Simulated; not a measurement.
# BaTe: energies, forces and stress near the listed structure, part 2 of 2

Aim: see how energy, forces, stress and gap of BaTe answer to moves of single atoms, further strains and shifts, distortions that keep the symmetry. Nothing is relaxed unless a step says so.

DFT PBE, scalar-relativistic, plane waves, PAW.

### Step 6. A change within the space group

Against the listed cell: strain xx, yy, zz, yz, xz, xy = +3.3, +3.3, +3.3, +0.0, +0.0, +0.0 %.

File input.yaml:

```yaml
crystal:
  lattice:
    - [4.4027863807, 0.0, 0.0]
    - [0.0, 4.4027863807, 0.0]
    - [0.0, 0.0, 4.4027863807]
  atoms:
    - { symbol: Ba, position: [0.0, 0.0, 0.0] }
    - { symbol: Te, position: [0.5, 0.5, 0.5] }
basis:
  ecutwfc: 420
kpoints:
  mp_grid: { grid: [6, 6, 6] }
hamiltonian:
  xc: pbe
scf:
  occupations: { method: gaussian, width: 0.02 }
output:
  forces: true
  stress: true
  eigenvalues: true
  populations: true
```

What it wrote:

```text
Warning: RAYON_NUM_THREADS=1 ignored (pool sized by the plan → 1); use --threads N
Engine: dft, x86_64-unknown-linux-gnu
Pseudopotentials: kind: paw
Pseudopotential: Ba, paw, valence charge 10, recommended cutoff 420 eV (normal), Ba.paw
Pseudopotential: Te, paw, valence charge 16, recommended cutoff 420 eV (normal), Te.paw
Functional definition: PBE
  parameter kappa = 0.804
  parameter beta = 0.06672455060314922
  exchange = pbe_x(kappa = kappa, mu = beta*pi^2/3)
  correlation = pbe_c(beta = beta)
Crystal: 2 atoms, lattice volume = 85.346 Å³
Basis set: ecut = 420 eV, 1743 PW (Γ), exchange–correlation on 60×60×60 points (8 copies of the dense FFT grid, shifted against one another)
Bands: 17, of which v1, the nominal top of the filled ones, is band 13 counted from 1 (12 counted from 0)
Symmetry: 48 space group operations
Space group: Pm-3m (ITA 221), of the structure as read, at distance tolerance 4.4e-5 Å
k-points: 20 of 216
Non-local potential: Ba, projectors of the file, l = 0: 3, l = 1: 2, l = 2: 2, l = 3: 2
Non-local potential: Te, projectors of the file, l = 0: 2, l = 1: 2, l = 2: 2, l = 3: 2
PAW form: soft (Blöchl's): semilocal exchange-correlation on the pseudo side does not see the compensation charge
PAW one-centre angular grid: Ba, 194 points (default); XC on 64 Gauss nodes
PAW one-centre angular grid: Te, 590 points (default); XC on 64 Gauss nodes
Initial density: superposition of atomic densities (neutral atoms: chi_scale 0, normalization atom), corrected by the library's trained network
Initial wavefunctions: pseudopotential atomic-orbital guess
Functional: x = pbe(κ = 0.804, μ = 0.2195149727645171), c = pbe(β = 0.06672455060314922)
SCF iter   1: F=—  HF=-12932.720378 eV  |F-HF|=—  |Δ(HF+E_count)|=         —  Δρ=1.01e-3  dr2=4.35e-4  ethr=1.77e-3  ⟨swp⟩=9.8  Hψ=2291  notcnv=0
preconditioner: auto → Resta (q_TF=auto, 2.238 Å⁻¹)  ε∞=2.9  [insulator: Δε(μ)=1.056 eV  Ē_g=10.875 eV  σ=0.020 eV  W_gap=1.00  n_scr=18 (ndim 8)  ℏωp=15.0 eV  f_vac=0.000  D(μ)=0.00/eV (n_scr^D=0)  ε∞_Penn≈2.9]
SCF iter   2: F=—  HF=-12932.722246 eV  |F-HF|=—  |Δ(HF+E_count)|=   1.87e-3  Δρ=6.75e-4  dr2=4.65e-4  ethr=1.67e-6  ⟨swp⟩=3.4  Hψ=980  notcnv=0
SCF iter   3: F=—  HF=-12932.722773 eV  |F-HF|=—  |Δ(HF+E_count)|=   5.27e-4  Δρ=3.98e-4  dr2=1.23e-4  ethr=1.67e-6  ⟨swp⟩=2.0  Hψ=426  notcnv=0
SCF iter   4: F=—  HF=-12932.723174 eV  |F-HF|=—  |Δ(HF+E_count)|=   4.01e-4  Δρ=1.19e-4  dr2=2.86e-5  ethr=4.74e-7  ⟨swp⟩=2.0  Hψ=558  notcnv=0
SCF iter   5: F=—  HF=-12932.723126 eV  |F-HF|=—  |Δ(HF+E_count)|=   4.83e-5  Δρ=4.51e-5  dr2=4.41e-6  ethr=1.10e-7  ⟨swp⟩=2.0  Hψ=400  notcnv=0
SCF iter   6: F=—  HF=-12932.723124 eV  |F-HF|=—  |Δ(HF+E_count)|=   1.46e-6  Δρ=7.28e-6  dr2=1.21e-7  ethr=1.70e-8  ⟨swp⟩=3.0  Hψ=520  notcnv=0
SCF iter   7: F=-12932.723124 eV  HF=-12932.723124 eV  |F-HF|=1.57e-8  |Δ(HF+E_count)|=   3.52e-8  Δρ=2.51e-6  dr2=1.66e-8  ethr=3.85e-10  ⟨swp⟩=6.0  Hψ=1611  notcnv=0
SCF 1 converged in 7 iterations: F = -12932.723124 eV  dr2 = 1.66e-8
SCF converged after 7 iterations
Free energy (F): -12932.723124 eV
Harris-Foulkes:  -12932.723124 eV  (|F-HF|=1.57e-8)
Internal energy: -12932.723124 eV  (E = F + TS)
E sigma→0 (E₀):  -12932.723124 eV
Fermi energy:    7.784353 eV
--- Per-component energies (eV) ---
  E_band       = -330.103427
  E_kinetic    = 346.903678
  E_local      = -1780.766337  (includes V_loc(G=0)·N_el)
  E_nonlocal   = -253.355052
  E_hartree    = 1006.628126
  E_xc         = -292.112042
  E_vxc        = -239.419889  (∫ρ·V_xc dr)
  E_paw        = -9888.606507  (= ΣΔE_a)
  E_vpaw       = -416.716089  (= ΣTr[D̂ρ^β])
  E_aug_tail   = -0.000198  (compensation charges beyond the density's cutoff)
  E_ewald      = -2071.414793
  E_smearing   = -0.000000  (= −TS)
  E_closure    = -0.000000  (closes the sum)
  Σ components = -12932.723124   (vs F -12932.723124, Δ=0.00e0)
--- Forces (eV/Å), atoms counted from 1 ---
  atom   1  Ba    -0.00000000    -0.00000000     0.00000000
  atom   2  Te     0.00000000    -0.00000000     0.00000000
  max |Σ_I F_I| component: 1.95e-29 eV/Å
--- Stress (GPa, compression-positive) ---
       -2.756987      -0.000000       0.000000
       -0.000000      -2.756987       0.000000
        0.000000       0.000000      -2.756987
  P = ⅓ Tr σ = -2.7570 GPa (-27.570 kbar)
--- Band table (eV; the first three rows and the last of 20) ---
  k-point 0: bands = ["-28.1640", "-28.1640", "-28.1640", "-28.1612", "-28.1612", "-20.9568", "-5.9965", "-5.9965", "-5.9965", "-2.7728", "6.9122", "6.9122", "6.9122", "8.3129", "8.3129", "9.1962", "11.6364"]
  k-point 1: bands = ["-28.1641", "-28.1641", "-28.1640", "-28.1612", "-28.1609", "-20.9528", "-6.0953", "-5.9882", "-5.9882", "-2.6442", "5.8842", "6.8275", "6.8275", "8.4479", "8.9799", "10.1762", "11.6915"]
  k-point 2: bands = ["-28.1642", "-28.1642", "-28.1640", "-28.1612", "-28.1604", "-20.9445", "-6.2779", "-5.9714", "-5.9714", "-2.3852", "4.7262", "6.6582", "6.6582", "8.7840", "10.3439", "11.5382", "11.8761"]
  k-point 19: bands = ["-28.1645", "-28.1645", "-28.1645", "-28.1596", "-28.1596", "-20.9096", "-6.1928", "-6.1928", "-6.1928", "-2.0373", "4.7964", "4.7964", "4.7964", "11.6950", "11.6950", "11.6950", "12.9970"]
--- Löwdin populations: 2 sites ---
  site symbol       q [e]
     0     Ba      8.4526
     1     Te     17.2238
  spilling = 0.012446 (of n_electrons = 26.000000)
```

Run time: 1.7 s. Hardware: 1 thread of an x86-64 CPU, shared host; peak memory 0.47 GiB.

Per atom:

```csv
atom,Löwdin electrons
Ba1,8.45
Te2,17.22
```

The Löwdin counts miss 0.32 of the 26 electrons, which the atomic orbitals do not span, so they are no charges.

### Step 7. A distortion of lower symmetry

Against the listed cell: strain xx, yy, zz, yz, xz, xy = -2.3, +6.7, +6.7, +0.0, +0.0, +0.0 %.

input.yaml, as its differences from that of step 6:

```diff
@@ -2,5 +2,5 @@
   lattice:
-    - [4.4027863807, 0.0, 0.0]
-    - [0.0, 4.4027863807, 0.0]
-    - [0.0, 0.0, 4.4027863807]
+    - [4.1634489148, 0.0, 0.0]
+    - [0.0, 4.5470708548, 0.0]
+    - [0.0, 0.0, 4.5470708548]
   atoms:
```

What it wrote:

```text
Warning: RAYON_NUM_THREADS=1 ignored (pool sized by the plan → 1); use --threads N
[... 9 set-up lines as earlier in the session ...]
Crystal: 2 atoms, lattice volume = 86.083 Å³
Basis set: ecut = 420 eV, 1669 PW (Γ), exchange–correlation on 60×64×64 points (8 copies of the dense FFT grid, shifted against one another)
Bands: 17, of which v1, the nominal top of the filled ones, is band 13 counted from 1 (12 counted from 0)
Symmetry: 16 space group operations
Space group: P4/mmm (ITA 123), of the structure as read, at distance tolerance 4.4e-5 Å
k-points: 40 of 216
[... 8 set-up lines as earlier in the session ...]
SCF iter   1: F=—  HF=-12932.618874 eV  |F-HF|=—  |Δ(HF+E_count)|=         —  Δρ=1.47e-3  dr2=3.33e-3  ethr=1.77e-3  ⟨swp⟩=9.9  Hψ=4636  notcnv=0
preconditioner: auto → Resta (q_TF=auto, 2.235 Å⁻¹)  ε∞=2.9  [insulator: Δε(μ)=0.437 eV  Ē_g=10.831 eV  σ=0.020 eV  W_gap=1.00  n_scr=18 (ndim 8)  ℏωp=15.0 eV  f_vac=0.000  D(μ)=0.00/eV (n_scr^D=0)  ε∞_Penn≈2.9]
SCF iter   2: F=—  HF=-12932.619894 eV  |F-HF|=—  |Δ(HF+E_count)|=   1.02e-3  Δρ=8.35e-4  dr2=9.89e-4  ethr=1.28e-5  ⟨swp⟩=3.1  Hψ=1694  notcnv=0
SCF iter   3: F=—  HF=-12932.620368 eV  |F-HF|=—  |Δ(HF+E_count)|=   4.74e-4  Δρ=3.24e-4  dr2=1.61e-4  ethr=3.81e-6  ⟨swp⟩=2.0  Hψ=967  notcnv=0
SCF iter   4: F=—  HF=-12932.620505 eV  |F-HF|=—  |Δ(HF+E_count)|=   1.38e-4  Δρ=8.94e-5  dr2=1.17e-5  ethr=6.21e-7  ⟨swp⟩=2.0  Hψ=980  notcnv=0
SCF iter   5: F=—  HF=-12932.620496 eV  |F-HF|=—  |Δ(HF+E_count)|=   9.52e-6  Δρ=1.49e-5  dr2=3.54e-7  ethr=4.50e-8  ⟨swp⟩=2.0  Hψ=1200  notcnv=0
SCF iter   6: F=-12932.620496 eV  HF=-12932.620496 eV  |F-HF|=3.61e-9  |Δ(HF+E_count)|=   1.91e-7  Δρ=3.85e-6  dr2=1.91e-8  ethr=3.85e-10  ⟨swp⟩=7.1  Hψ=3822  notcnv=0
SCF 1 converged in 6 iterations: F = -12932.620496 eV  dr2 = 1.91e-8
SCF converged after 6 iterations
Free energy (F): -12932.620496 eV
Harris-Foulkes:  -12932.620496 eV  (|F-HF|=3.61e-9)
Internal energy: -12932.620496 eV  (E = F + TS)
E sigma→0 (E₀):  -12932.620496 eV
Fermi energy:    7.817157 eV
--- Per-component energies (eV) ---
  E_band       = -332.328854
  E_kinetic    = 346.751161
  E_local      = -1791.766098  (includes V_loc(G=0)·N_el)
  E_nonlocal   = -253.379276
  E_hartree    = 1011.019500
  E_xc         = -292.011304
  E_vxc        = -239.283966  (∫ρ·V_xc dr)
  E_paw        = -9888.590516  (= ΣΔE_a)
  E_vpaw       = -416.693729  (= ΣTr[D̂ρ^β])
  E_aug_tail   = -0.000181  (compensation charges beyond the density's cutoff)
  E_ewald      = -2064.643780
  E_smearing   = -0.000000  (= −TS)
  E_closure    = -0.000000  (closes the sum)
  Σ components = -12932.620496   (vs F -12932.620496, Δ=0.00e0)
--- Forces (eV/Å), atoms counted from 1 ---
  atom   1  Ba    -0.00000000     0.00000000     0.00000000
  atom   2  Te     0.00000000    -0.00000000    -0.00000000
  max |Σ_I F_I| component: 2.33e-29 eV/Å
--- Stress (GPa, compression-positive) ---
        0.934915      -0.000000       0.000000
       -0.000000      -4.790752       0.000000
        0.000000       0.000000      -4.790752
  P = ⅓ Tr σ = -2.8822 GPa (-28.822 kbar)
--- Band table (eV; the first three rows and the last of 40) ---
  k-point 0: bands = ["-28.2469", "-28.2437", "-28.2197", "-28.2197", "-28.2090", "-21.1057", "-6.1498", "-6.1498", "-6.1061", "-2.8329", "6.6124", "6.6124", "7.3437", "8.0750", "8.1927", "9.2026", "11.1748"]
  k-point 1: bands = ["-28.2469", "-28.2436", "-28.2197", "-28.2197", "-28.2090", "-21.1030", "-6.2281", "-6.1430", "-6.1008", "-2.7180", "5.6719", "6.5018", "7.2720", "8.2592", "8.8759", "10.0083", "11.3558"]
  k-point 2: bands = ["-28.2470", "-28.2433", "-28.2198", "-28.2197", "-28.2089", "-21.0975", "-6.3743", "-6.1293", "-6.0901", "-2.4860", "4.6095", "6.2939", "7.1300", "8.5547", "10.1169", "11.3525", "11.8842"]
  k-point 39: bands = ["-28.2471", "-28.2426", "-28.2203", "-28.2203", "-28.2064", "-21.0536", "-6.4943", "-6.2612", "-6.2612", "-2.0826", "4.7160", "4.7755", "4.7755", "11.5003", "11.5003", "11.7810", "12.6131"]
--- Löwdin populations: 2 sites ---
  site symbol       q [e]
     0     Ba      8.4522
     1     Te     17.2177
  spilling = 0.012697 (of n_electrons = 26.000000)
```

It took 2.9 s on 1 thread of an x86-64 CPU, shared host; peak memory 0.5 GiB.

By site:

```csv
atom,Löwdin electrons
Ba1,8.45
Te2,17.22
```

The Löwdin counts miss 0.33 of the 26 electrons, which the atomic orbitals do not span, so they are no charges.

### Step 8. A single atom displaced

What differs from the listed cell: atom 1 (Ba) moved by 0.37 Å.

File input.yaml:

```yaml
crystal:
  lattice:
    - [4.262466, 0.0, 0.0]
    - [0.0, 4.262466, 0.0]
    - [0.0, 0.0, 4.262466]
  atoms:
    - { symbol: Ba, position: [-0.0724087887, 0.0471206105, 0.0166265256] }
    - { symbol: Te, position: [0.5, 0.5, 0.5] }
basis:
  ecutwfc: 420
kpoints:
  mp_grid: { grid: [6, 6, 6] }
hamiltonian:
  xc: pbe
scf:
  occupations: { method: gaussian, width: 0.02 }
output:
  forces: true
  stress: true
  eigenvalues: true
```

What it wrote:

```text
Warning: RAYON_NUM_THREADS=1 ignored (pool sized by the plan → 1); use --threads N
[... 9 set-up lines as earlier in the session ...]
Crystal: 2 atoms, lattice volume = 77.443 Å³
Basis set: ecut = 420 eV, 1503 PW (Γ), exchange–correlation on 60×60×60 points (8 copies of the dense FFT grid, shifted against one another)
Bands: 17, of which v1, the nominal top of the filled ones, is band 13 counted from 1 (12 counted from 0)
[... 2 set-up lines as earlier in the session ...]
k-points: 112 of 216 (time reversal used)
[... 8 set-up lines as earlier in the session ...]
SCF iter   1: F=—  HF=-12932.730256 eV  |F-HF|=—  |Δ(HF+E_count)|=         —  Δρ=1.25e-3  dr2=8.92e-4  ethr=1.77e-3  ⟨swp⟩=10.6  Hψ=13218  notcnv=0
preconditioner: auto → Resta (q_TF=auto, 2.275 Å⁻¹)  ε∞=3.0  [insulator: Δε(μ)=1.192 eV  Ē_g=11.051 eV  σ=0.020 eV  W_gap=1.00  n_scr=18 (ndim 8)  ℏωp=15.8 eV  f_vac=0.000  D(μ)=0.00/eV (n_scr^D=0)  ε∞_Penn≈3.0]
SCF iter   2: F=—  HF=-12932.731632 eV  |F-HF|=—  |Δ(HF+E_count)|=   1.38e-3  Δρ=7.51e-4  dr2=3.35e-4  ethr=3.43e-6  ⟨swp⟩=2.9  Hψ=4984  notcnv=0
SCF iter   3: F=—  HF=-12932.732431 eV  |F-HF|=—  |Δ(HF+E_count)|=   7.99e-4  Δρ=2.43e-4  dr2=3.48e-5  ethr=1.29e-6  ⟨swp⟩=2.1  Hψ=3194  notcnv=0
SCF iter   4: F=—  HF=-12932.732499 eV  |F-HF|=—  |Δ(HF+E_count)|=   6.87e-5  Δρ=5.68e-5  dr2=2.80e-6  ethr=1.34e-7  ⟨swp⟩=2.5  Hψ=3054  notcnv=0
SCF iter   5: F=—  HF=-12932.732501 eV  |F-HF|=—  |Δ(HF+E_count)|=   1.24e-6  Δρ=1.53e-5  dr2=2.11e-7  ethr=1.08e-8  ⟨swp⟩=3.0  Hψ=3363  notcnv=0
SCF iter   6: F=-12932.732501 eV  HF=-12932.732501 eV  |F-HF|=1.10e-8  |Δ(HF+E_count)|=   6.12e-8  Δρ=3.86e-6  dr2=1.52e-8  ethr=3.85e-10  ⟨swp⟩=7.1  Hψ=10658  notcnv=0
SCF 1 converged in 6 iterations: F = -12932.732501 eV  dr2 = 1.52e-8
SCF converged after 6 iterations
Free energy (F): -12932.732501 eV
Harris-Foulkes:  -12932.732501 eV  (|F-HF|=1.10e-8)
Internal energy: -12932.732501 eV  (E = F + TS)
E sigma→0 (E₀):  -12932.732501 eV
Fermi energy:    8.803247 eV
--- Per-component energies (eV) ---
  E_band       = -302.211484
  E_kinetic    = 349.739216
  E_local      = -1692.122817  (includes V_loc(G=0)·N_el)
  E_nonlocal   = -252.927056
  E_hartree    = 975.548980
  E_xc         = -293.396176
  E_vxc        = -241.178747  (∫ρ·V_xc dr)
  E_paw        = -9888.758839  (= ΣΔE_a)
  E_vpaw       = -416.823110  (= ΣTr[D̂ρ^β])
  E_aug_tail   = -0.000204  (compensation charges beyond the density's cutoff)
  E_ewald      = -2130.815605
  E_smearing   = -0.000000  (= −TS)
  E_closure    = 0.000000  (closes the sum)
  Σ components = -12932.732501   (vs F -12932.732501, Δ=0.00e0)
--- Forces (eV/Å), atoms counted from 1 ---
  atom   1  Ba     0.36627185    -0.26970053    -0.10499614
  atom   2  Te    -0.36635609     0.26976715     0.10502301
  max |Σ_I F_I| component: 8.42e-5 eV/Å
--- Stress (GPa, compression-positive) ---
        0.526345      -0.897329      -0.341596
       -0.897329       0.622779       0.246847
       -0.341596       0.246847       0.744471
  P = ⅓ Tr σ = 0.6312 GPa (6.312 kbar)
--- Band table (eV; the first three rows and the last of 112) ---
  k-point 0: bands = ["-27.1731", "-27.1729", "-27.1679", "-27.1663", "-27.1634", "-19.5768", "-4.6735", "-4.6251", "-4.6236", "-1.9460", "7.6351", "7.8375", "7.9555", "9.3965", "9.7522", "10.7723", "12.9782"]
  k-point 1: bands = ["-27.1731", "-27.1729", "-27.1680", "-27.1663", "-27.1631", "-19.5700", "-4.8082", "-4.6403", "-4.6113", "-1.7524", "6.8118", "7.6609", "7.8466", "9.6962", "10.0927", "11.7243", "12.9377"]
  k-point 2: bands = ["-27.1732", "-27.1728", "-27.1682", "-27.1663", "-27.1624", "-19.5565", "-5.0940", "-4.6104", "-4.5865", "-1.3831", "5.5694", "7.5997", "7.6605", "9.8149", "11.5164", "12.6708", "12.9927"]
  k-point 111: bands = ["-27.1736", "-27.1732", "-27.1687", "-27.1638", "-27.1615", "-19.5007", "-4.9220", "-4.9046", "-4.8978", "-1.1113", "5.5303", "5.5695", "5.6394", "12.8127", "12.8673", "13.1059", "14.7570"]
```

It took 9.5 s on 1 thread of an x86-64 CPU, shared host; peak memory 0.59 GiB.

### Step 9. A change within a subgroup

What differs from the listed cell: strain xx, yy, zz, yz, xz, xy = +2.3, +2.3, +2.3, -6.0, -6.0, -6.0 %.

File input.yaml:

```yaml
crystal:
  lattice:
    - [4.3620798304, -0.25574796, -0.25574796]
    - [-0.25574796, 4.3620798304, -0.25574796]
    - [-0.25574796, -0.25574796, 4.3620798304]
  atoms:
    - { symbol: Ba, position: [0.0, 0.0, 0.0] }
    - { symbol: Te, position: [0.5, 0.5, 0.5] }
basis:
  ecutwfc: 420
kpoints:
  mp_grid: { grid: [6, 6, 6] }
hamiltonian:
  xc: pbe
scf:
  occupations: { method: gaussian, width: 0.02 }
output:
  forces: true
  stress: true
  eigenvalues: true
  populations: true
```

What it wrote:

```text
Warning: RAYON_NUM_THREADS=1 ignored (pool sized by the plan → 1); use --threads N
[... 9 set-up lines as earlier in the session ...]
Crystal: 2 atoms, lattice volume = 82.111 Å³
Basis set: ecut = 420 eV, 1609 PW (Γ), exchange–correlation on 60×60×60 points (8 copies of the dense FFT grid, shifted against one another)
Bands: 17, of which v1, the nominal top of the filled ones, is band 13 counted from 1 (12 counted from 0)
Symmetry: 12 space group operations
Space group: R-3m (ITA 166), of the structure as read, at distance tolerance 4.3e-5 Å
k-points: 32 of 216
[... 8 set-up lines as earlier in the session ...]
SCF iter   1: F=—  HF=-12932.649600 eV  |F-HF|=—  |Δ(HF+E_count)|=         —  Δρ=1.10e-3  dr2=8.55e-4  ethr=1.77e-3  ⟨swp⟩=10.3  Hψ=3745  notcnv=0
preconditioner: auto → Resta (q_TF=auto, 2.252 Å⁻¹)  ε∞=3.0  [insulator: Δε(μ)=1.161 eV  Ē_g=10.939 eV  σ=0.020 eV  W_gap=1.00  n_scr=18 (ndim 8)  ℏωp=15.3 eV  f_vac=0.000  D(μ)=0.00/eV (n_scr^D=0)  ε∞_Penn≈3.0]
SCF iter   2: F=—  HF=-12932.650392 eV  |F-HF|=—  |Δ(HF+E_count)|=   7.92e-4  Δρ=6.86e-4  dr2=4.69e-4  ethr=3.29e-6  ⟨swp⟩=2.7  Hψ=1391  notcnv=0
SCF iter   3: F=—  HF=-12932.651114 eV  |F-HF|=—  |Δ(HF+E_count)|=   7.23e-4  Δρ=3.30e-4  dr2=2.10e-4  ethr=1.80e-6  ⟨swp⟩=2.2  Hψ=1109  notcnv=0
SCF iter   4: F=—  HF=-12932.651026 eV  |F-HF|=—  |Δ(HF+E_count)|=   8.80e-5  Δρ=1.35e-4  dr2=2.86e-5  ethr=8.07e-7  ⟨swp⟩=3.0  Hψ=839  notcnv=0
SCF iter   5: F=—  HF=-12932.650996 eV  |F-HF|=—  |Δ(HF+E_count)|=   3.05e-5  Δρ=5.46e-5  dr2=6.89e-6  ethr=1.10e-7  ⟨swp⟩=2.0  Hψ=960  notcnv=0
SCF iter   6: F=—  HF=-12932.650994 eV  |F-HF|=—  |Δ(HF+E_count)|=   1.58e-6  Δρ=2.68e-5  dr2=1.54e-6  ethr=2.65e-8  ⟨swp⟩=2.0  Hψ=660  notcnv=0
SCF iter   7: F=—  HF=-12932.650994 eV  |F-HF|=—  |Δ(HF+E_count)|=   5.26e-7  Δρ=9.98e-6  dr2=2.07e-7  ethr=5.93e-9  ⟨swp⟩=2.0  Hψ=668  notcnv=0
SCF iter   8: F=-12932.650994 eV  HF=-12932.650994 eV  |F-HF|=3.29e-9  |Δ(HF+E_count)|=   8.03e-8  Δρ=1.33e-6  dr2=3.58e-9  ethr=3.85e-10  ⟨swp⟩=5.8  Hψ=2449  notcnv=0
SCF 1 converged in 8 iterations: F = -12932.650994 eV  dr2 = 3.58e-9
SCF converged after 8 iterations
Free energy (F): -12932.650994 eV
Harris-Foulkes:  -12932.650994 eV  (|F-HF|=3.29e-9)
Internal energy: -12932.650994 eV  (E = F + TS)
E sigma→0 (E₀):  -12932.650994 eV
Fermi energy:    8.178166 eV
--- Per-component energies (eV) ---
  E_band       = -319.477342
  E_kinetic    = 348.871956
  E_local      = -1759.398079  (includes V_loc(G=0)·N_el)
  E_nonlocal   = -253.055789
  E_hartree    = 1000.678452
  E_xc         = -292.922785
  E_vxc        = -240.512827  (∫ρ·V_xc dr)
  E_paw        = -9888.686281  (= ΣΔE_a)
  E_vpaw       = -416.742274  (= ΣTr[D̂ρ^β])
  E_aug_tail   = -0.000184  (compensation charges beyond the density's cutoff)
  E_ewald      = -2088.138284
  E_smearing   = -0.000000  (= −TS)
  E_closure    = -0.000000  (closes the sum)
  Σ components = -12932.650994   (vs F -12932.650994, Δ=0.00e0)
--- Forces (eV/Å), atoms counted from 1 ---
  atom   1  Ba    -0.00000000    -0.00000000    -0.00000000
  atom   2  Te     0.00000000     0.00000000     0.00000000
  max |Σ_I F_I| component: 7.36e-30 eV/Å
--- Stress (GPa, compression-positive) ---
       -0.226731       1.993072       1.993072
        1.993072      -0.226731       1.993072
        1.993072       1.993072      -0.226731
  P = ⅓ Tr σ = -0.2267 GPa (-2.267 kbar)
--- Band table (eV; the first three rows and the last of 32) ---
  k-point 0: bands = ["-27.8395", "-27.8395", "-27.8106", "-27.8103", "-27.8103", "-20.3211", "-5.4385", "-5.3846", "-5.3846", "-2.5286", "7.2887", "7.2887", "7.3417", "8.7635", "8.7635", "9.4491", "12.1264"]
  k-point 1: bands = ["-27.8395", "-27.8394", "-27.8106", "-27.8104", "-27.8102", "-20.3165", "-5.5407", "-5.4048", "-5.3779", "-2.3443", "6.2532", "7.0510", "7.2409", "8.9777", "9.4448", "10.3194", "11.9625"]
  k-point 2: bands = ["-27.8396", "-27.8392", "-27.8107", "-27.8104", "-27.8098", "-20.3071", "-5.7621", "-5.3997", "-5.3645", "-1.9778", "5.0457", "6.5920", "7.1520", "9.4932", "10.7948", "11.4141", "11.8998"]
  k-point 31: bands = ["-27.8392", "-27.8392", "-27.8110", "-27.8094", "-27.8094", "-20.2683", "-5.6401", "-5.6401", "-5.6169", "-1.6305", "5.0332", "5.0332", "5.0388", "11.7526", "11.7526", "13.1660", "13.1660"]
--- Löwdin populations: 2 sites ---
  site symbol       q [e]
     0     Ba      8.4385
     1     Te     17.2229
  spilling = 0.013025 (of n_electrons = 26.000000)
```

Run time: 2.5 s. Hardware: 1 thread of an x86-64 CPU, shared host; peak memory 0.48 GiB.

Site by site:

```csv
atom,Löwdin electrons
Ba1,8.44
Te2,17.22
```

The Löwdin counts miss 0.34 of the 26 electrons, which the atomic orbitals do not span, so they are no charges.

### Step 10. Results

What follows sums up all 2 parts.

```
step                             case  energy (meV/atom)  pressure (GPa)  largest force (eV/Å)  gap on the mesh (eV)
   2          a single atom displaced               +0.0             0.6                  0.46                  1.17
   3  a change within the space group              -31.2             1.4                  0.00                  0.77
   4          a single atom displaced               -3.0             0.6                  0.39                  0.96
   5   a distortion of lower symmetry              +67.9             3.6                  0.32                  0.19
   6  a change within the space group               +4.8            -2.8                  0.00                  1.06
   7   a distortion of lower symmetry              +56.1            -2.9                  0.00                  0.39
   8          a single atom displaced               +0.1             0.6                  0.47                  1.19
   9       a change within a subgroup              +40.9            -0.2                  0.00                  1.17
```

Energies are counted from step 2, with the smearing taken to zero. 

Among the distorted cells of the listed formula and level the largest force, 0.47 eV/Å, comes in step 8, shared by 2 atoms. The pressure is 3.6 GPa in the smallest cell and -2.9 GPa in the largest; between them shape and moved atoms count too. Among the distorted cells of the listed formula and level the gap runs from 0.19 eV to 1.19 eV. These runs have no spin-orbit coupling; with Te it would split and shift bands.

The gaps are Kohn-Sham values of a semilocal functional, not quasiparticle or optical gaps. Such gaps usually fall short of the measured ones; spin-orbit coupling, left out here, narrows gaps with Te, so the two errors partly cancel.
